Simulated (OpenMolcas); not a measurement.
# Re³⁺ among point charges: CASSCF and CASPT2 levels and susceptibility

How does a field of 4 point charges split the states of Re³⁺, and what χT follows?

Program: OpenMolcas 26.06. Level of theory: state-averaged CASSCF and CASPT2, spin-orbit coupling by RASSI with atomic mean-field integrals. These are calculated values, not measurements, unless marked.

### 1 What is computed

| Item | Value |
| --- | --- |
| Species | Re³⁺ (rhenium, Z = 75, 72 electrons) |
| Basis | ANO-RCC-VTZP [8s7p5d3f2g1h], 104 functions |
| Scalar Hamiltonian | DKH2, point nucleus |
| Inactive shells | 1s 2s 2p 3s 3p 3d 4s 4p 4d 4f 5s 5p |
| Active space | 4 electrons in 5 orbitals (5d) |
| Some configurations of this space | 5d4 |
| Orbitals | optimised for each spin and parity, averaged over all roots |

The outer shells:

5d4
```
5d [↑ ][↑ ][↑ ][↑ ][  ]
```

The ion sits among 4 point charges of -1.5 e arranged as a tetrahedron (Td), 1.79 Å from the ion.

Each step is its own input file, run in one work folder so that later steps find the files of earlier ones. Labels, J, g values, rates, χT and fits are worked out afterwards by a script from the matrices that RASSI stores.

### 2 GATEWAY and SEWARD: basis and integrals

Contents of a.inp:

```
&GATEWAY
Coord
1

Re 0.0 0.0 0.0
Basis=ANO-RCC-VTZP
Group=NoSym
NoMove
AngMom=0.0 0.0 0.0
AMFI
XField
4 Angstrom 0
1.033457 1.033457 1.033457 -1.500000
1.033457 -1.033457 -1.033457 -1.500000
-1.033457 1.033457 -1.033457 -1.500000
-1.033457 -1.033457 1.033457 -1.500000
&SEWARD
```

The log of the run:

```text
Basis set label: RE.ANO-RCC...8S7P5D3F2G1H.

      Electronic valence basis set:
      ------------------
      Associated Effective Charge  75.000000 au
      Associated Actual Charge     75.000000 au
      Nuclear Model: Point charge

      Shell  nPrim  nBasis  Cartesian Spherical Contaminant
         s      24       8        X
         p      21       7        X
         d      15       5                 X
         f      11       3                 X
         g       4       2                 X
         h       2       1                 X
                  Relativistic Douglas-Kroll-Hess integrals:
                    - DKH order of Hamiltonian: 2
                    - DKH order of Properties : 0
                  Atomic mean-field integrals
```

### 3 CASSCF: quintets, 5 roots

Contents of a.inp:

```
&RASSCF
FileOrb=start.orb
Symmetry=1
Spin=5
nActEl=4 0 0
Inactive=34
Ras2=5
CIRoot=5 5 1
SDav=5
CIMx=300
Iter=120 100
PrWF=0.3
OrbListing=Nothing
MaxOrb=0
>>> COPY $Project.JobIph JOB001
```

start.orb holds the contracted functions of the basis, ordered by shell, or the orbitals of the step before.

The log of the run (excerpt; [...] marks lines left out):

```text
[...]
      Number of active orbitals                  5
[...]
      Spin quantum number                      2.0
[...]
      Active orbitals                            5
[...]
      Number of CSFs                             5
      Number of root(s) required                 5
[...]
      Convergence after 12 iterations
[...]
      Natural orbitals and occupation numbers for root  1
      sym 1:   1.000000   1.000000   1.000000  -0.000000   1.000000
      Natural orbitals and occupation numbers for root  2
      sym 1:   1.000000   0.000000   1.000000   1.000000   1.000000
      Natural orbitals and occupation numbers for root  3
      sym 1:   0.000000   1.000000   1.000000   1.000000   1.000000
::    RASSCF root number  1 Total energy: -16680.18942882
::    RASSCF root number  2 Total energy: -16680.18942882
::    RASSCF root number  3 Total energy: -16680.18942882
::    RASSCF root number  4 Total energy: -16680.16636474
::    RASSCF root number  5 Total energy: -16680.16636474
```

### 4 Reference wave functions, triplets, 45 roots

Contents of a.inp:

```
&RASSCF
FileOrb=start.orb
Symmetry=1
Spin=3
nActEl=4 0 0
Inactive=34
Ras2=5
CIRoot=45 45 1
SDav=45
CIMx=300
Iter=120 100
PrWF=0.3
OrbListing=Nothing
MaxOrb=0
>>> COPY $Project.JobIph JOB002
```

The log of the run (excerpt; [...] marks lines left out):

```text
[...]
      Number of active orbitals                  5
[...]
      Spin quantum number                      1.0
[...]
      Active orbitals                            5
[...]
      Number of CSFs                            45
      Number of root(s) required                45
[...]
      Convergence after 10 iterations
[...]
      Natural orbitals and occupation numbers for root  1
      sym 1:   0.084072   0.094114   1.906500   0.941392   0.973923
      Natural orbitals and occupation numbers for root  2
      sym 1:   0.104356   0.931109   0.985575   0.083856   1.895105
      Natural orbitals and occupation numbers for root  3
      sym 1:   0.932559   0.102907   1.896713   0.083889   0.983931
::    RASSCF root number  1 Total energy: -16680.13367438
::    RASSCF root number  2 Total energy: -16680.13367438
::    RASSCF root number  3 Total energy: -16680.13367438
[...]
::    RASSCF root number 27 Total energy: -16680.07338426
::    RASSCF root number 28 Total energy: -16680.07338426
::    RASSCF root number 29 Total energy: -16680.07338426
::    RASSCF root number 30 Total energy: -16680.07278061
```

### 5 CASSCF: singlets, 50 roots

Contents of a.inp:

```
&RASSCF
FileOrb=start.orb
Symmetry=1
Spin=1
nActEl=4 0 0
Inactive=34
Ras2=5
CIRoot=50 50 1
SDav=50
CIMx=300
Iter=120 100
PrWF=0.3
OrbListing=Nothing
MaxOrb=0
>>> COPY $Project.JobIph JOB003
```

The log of the run (excerpt; [...] marks lines left out):

```text
[...]
      Number of active orbitals                  5
[...]
      Spin quantum number                      0.0
[...]
      Active orbitals                            5
[...]
      Number of CSFs                            50
      Number of root(s) required                50
[...]
      Convergence after 10 iterations
[...]
      Natural orbitals and occupation numbers for root  1
      sym 1:   0.051056   0.051056   1.923416   0.051056   1.923416
      Natural orbitals and occupation numbers for root  2
      sym 1:   0.326905   0.045109   1.644521   0.704147   1.279318
      Natural orbitals and occupation numbers for root  3
      sym 1:   0.041406   0.783498   1.202660   0.251471   1.720966
::    RASSCF root number  1 Total energy: -16680.12152533
::    RASSCF root number  2 Total energy: -16680.10242382
::    RASSCF root number  3 Total energy: -16680.10242382
[...]
::    RASSCF root number 27 Total energy: -16680.03124493
::    RASSCF root number 28 Total energy: -16680.03124493
::    RASSCF root number 29 Total energy: -16680.02679380
::    RASSCF root number 30 Total energy: -16680.02042116
```

### 6 State interaction with spin-orbit coupling

Contents of a.inp:

```
&RASSI
NrOfJobIphs=3 5 45 50
1 2 3 4 5
1 2 3 4 5 6 7 8 9 10 11 12 13 14 15 16 17 18 19 20 21 22 23 24 25 26 27
28 29 30 31 32 33 34 35 36 37 38 39 40 41 42 43 44 45
1 2 3 4 5 6 7 8 9 10 11 12 13 14 15 16 17 18 19 20 21 22 23 24 25 26 27
28 29 30 31 32 33 34 35 36 37 38 39 40 41 42 43 44 45 46 47 48 49 50
IphNames
JOB001
JOB002
JOB003
EJob
SpinOrbit
DIPRint=1.0
SOCoupling=1000.0
Subsets=2
Property=9
'ANGMOM' 1 'ANGMOM' 2 'ANGMOM' 3 'MLTPL  1' 1 'MLTPL  1' 2 'MLTPL  1' 3
'AMFI' 1 'AMFI' 2 'AMFI' 3
SOProperty=3
'ANGMOM' 1 'ANGMOM' 2 'ANGMOM' 3
```

The log of the run (excerpt; [...] marks lines left out):

```text
SPIN-FREE ENERGIES:
  (Shifted by EMIN (a.u.) =     -16680.1894288161)
 SF State       Relative EMIN(au)   Rel lowest level(eV)    D:o, cm**(-1)      L_eff
     1             0.0000000000        0.0000000000              0.0000         1.9
     2             0.0000000000        0.0000000000              0.0000         1.9
     3             0.0000000000        0.0000000000              0.0000         1.9
     4             0.0230640725        0.6276053847           5061.9788         2.0
     5             0.0230640725        0.6276053847           5061.9788         2.0
     6             0.0557544314        1.5171553670          12236.6833         3.9
     7             0.0557544314        1.5171553670          12236.6833         3.9
     8             0.0557544314        1.5171553670          12236.6833         3.9
     9             0.0652111408        1.7744855390          14312.1911         4.3
    10             0.0652111408        1.7744855390          14312.1911         4.3
[...]
Eigenvalues of complex Hamiltonian:
   -----------------------------------
  (Shifted by EMIN (a.u.) =     -16680.1894288161)
 SO State       Relative EMIN(au)   Rel lowest level(eV)    D:o, cm**(-1)     J-value
     1            -0.0322759223        0.0000000000              0.0000         0.6
     2            -0.0218097323        0.2847995363           2297.0632         1.1
     3            -0.0218097323        0.2847995364           2297.0632         1.1
     4            -0.0218097323        0.2847995363           2297.0632         1.1
     5            -0.0132708416        0.5171545910           4171.1331         1.8
     6            -0.0132708416        0.5171545910           4171.1331         1.4
     7            -0.0132708416        0.5171545910           4171.1331         1.9
     8            -0.0089799521        0.6339156416           5112.8745         2.1
     9            -0.0089799521        0.6339156418           5112.8745         1.7
    10            -0.0041881969        0.7643059441           6164.5432         2.7
    11            -0.0041881969        0.7643059442           6164.5432         2.2
[...]
```

Time for these steps: 57 s (1 thread, shared host).

States without spin-orbit coupling:

```
state  degeneracy  E (cm-1)  free-ion L (%)
  5T2           3         0         D (100)
   5E           2      5062         D (100)
  3T1           3     12237          H (57)
  3T2           3     14312          H (66)
  1A1           1     14903          G (49)
  3T1           3     16727          H (65)
  3T2           3     17779          G (71)
   3E           2     17838          H (53)
  1T1           3     19095          I (65)
  3T1           3     19498          P (53)
  3T2           3     21418          F (74)
  3T1           3     21771          H (45)
   3E           2     22188          G (54)
  1T2           3     22732          I (92)
  3A2           1     23065         F (100)
   1E           2     24143          G (65)
  1A1           1     24930          I (49)
  3T2           3     25469          D (84)
  3A1           1     25601         G (100)
  3T1           3     26287          G (39)
  1T2           3     26710          I (56)
  1A2           1     27248          I (87)
  1T1           3     27639          G (65)
   3E           2     29434          D (91)
```

With spin-orbit coupling:

```json
{"E (cm-1)": "0.0", "Degeneracy": "1", "Label": "A1", "2S+1": "5"}
{"E (cm-1)": "2297", "Degeneracy": "3", "Label": "T1", "2S+1": "5"}
{"E (cm-1)": "4171", "Degeneracy": "3", "Label": "T2", "2S+1": "5"}
{"E (cm-1)": "5113", "Degeneracy": "2", "Label": "E", "2S+1": "5"}
{"E (cm-1)": "6165", "Degeneracy": "3", "Label": "T1", "2S+1": "5"}
{"E (cm-1)": "7204", "Degeneracy": "3", "Label": "T2", "2S+1": "5"}
{"E (cm-1)": "10626", "Degeneracy": "1", "Label": "A2", "2S+1": "5"}
{"E (cm-1)": "10945", "Degeneracy": "3", "Label": "T2", "2S+1": "5"}
{"E (cm-1)": "10974", "Degeneracy": "1", "Label": "A1", "2S+1": "5"}
{"E (cm-1)": "11068", "Degeneracy": "2", "Label": "E", "2S+1": "5"}
{"E (cm-1)": "11175", "Degeneracy": "3", "Label": "T1", "2S+1": "5"}
{"E (cm-1)": "12970", "Degeneracy": "1", "Label": "A1", "2S+1": "3"}
{"E (cm-1)": "16446", "Degeneracy": "2", "Label": "E", "2S+1": "3"}
{"E (cm-1)": "16882", "Degeneracy": "3", "Label": "T1", "2S+1": "3"}
{"E (cm-1)": "17607", "Degeneracy": "3", "Label": "T2", "2S+1": "3"}
{"E (cm-1)": "18333", "Degeneracy": "1", "Label": "A2", "2S+1": "3"}
{"E (cm-1)": "18768", "Degeneracy": "3", "Label": "T1", "2S+1": "3"}
{"E (cm-1)": "19500", "Degeneracy": "3", "Label": "T2", "2S+1": "3"}
{"E (cm-1)": "20296", "Degeneracy": "1", "Label": "A1", "2S+1": "3"}
{"E (cm-1)": "20559", "Degeneracy": "3", "Label": "T1", "2S+1": "3"}
{"E (cm-1)": "21604", "Degeneracy": "2", "Label": "E", "2S+1": "3"}
{"E (cm-1)": "21827", "Degeneracy": "3", "Label": "T2", "2S+1": "3"}
{"E (cm-1)": "21841", "Degeneracy": "2", "Label": "E", "2S+1": "3"}
{"E (cm-1)": "22484", "Degeneracy": "3", "Label": "T2", "2S+1": "3"}
```

The table of states holds 24 of 43 computed; the rest, higher up, is left out.

Powder χT (cm³ K/mol): 0.00 at 2 K, 0.00 at 5 K, 0.01 at 10 K, 0.01 at 20 K, 0.03 at 50 K, 0.05 at 100 K, 0.08 at 150 K, 0.10 at 200 K, 0.13 at 250 K, 0.15 at 300 K.

Orbitals of the lowest block (energies include the constant potential of the surroundings):

```
shell     space  energy (hartree)  mean occupation  ⟨r²⟩ (bohr²)
   1s  inactive        -2642.3051            2.000      0.000416
   2s  inactive         -463.2070            2.000       0.00679
   2p  inactive         -405.8554            6.000       0.00563
   3s  inactive         -109.1108            2.000        0.0443
   3p  inactive          -91.7837            6.000        0.0450
   3d  inactive          -71.2803           10.000        0.0377
   4s  inactive          -23.5035            2.000         0.220
   4p  inactive          -17.6854            6.000         0.248
   4d  inactive          -10.0761           10.000         0.290
   4f  inactive           -1.6035           14.000         0.403
   5s  inactive           -3.0661            2.000          1.23
   5p  inactive           -1.4701            6.000          1.63
   5d      RAS2                              4.000          3.62
```

(Part 1 of 2 ends here.)

Of two timed runs behind this, the shorter took 57 s of wall time and the longer 3.2 min, on one thread (processor not recorded).
